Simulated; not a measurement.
# Mg in [Ne] 3s2: an all-electron calculation

What are the levels of neutral magnesium, how large are its shells, and how does its energy divide?

Method: scalar-relativistic Kohn-Sham, PBEsol, spin-unpolarised, spherical densities, finite nucleus. Code: a radial shooting solver on a logarithmic mesh, Libxc functionals.

## Step 1: What is computed

```
element            : magnesium (Z = 12)
charge             : 0
electrons          : 12
configuration      : [Ne] 3s2
nuclear rms radius : 3.057 fm
```

Outer shells as boxes (Hund's rule):

Mg
```
[Ne] core
3s [↑↓]
```

## Step 2: The run

Settings of this run:

```text
Z 12
configuration [Ne] 3s2 3p0 4s0
relativity scalar-relativistic
functional pbe_sol,pbe_sol
spin unpolarised
nucleus finite rms 3.057 fm
c 137.035999084
```

**Question.** What will this run give?

**Answer**, as computed:

```
                        quantity                value
                    total energy   -199.84028 hartree
exchange-correlation share of it               7.95 %
                            −T/E               1.0009
          highest occupied level        3s, -4.679 eV
    most extended occupied level  3s, <r> = 3.15 bohr
 radius at density 0.001 e/bohr³            4.53 bohr
    maxima of the radial density                    3
         ionisation energy, NIST      7.646 (exp.) eV
```

3 principal shells are occupied and 3 maxima appear in the radial density. Minus the highest eigenvalue, 4.679 eV, is 61 % of the tabulated ionisation energy (7.646 eV); the potential of a semilocal functional falls off too fast, so its top eigenvalue is too shallow. 

**Sources of the measured values.**

From NIST: ionisation energy of Mg 7.64624 eV.

The run behind this took 0.05 s of wall time on one thread (processor not recorded).
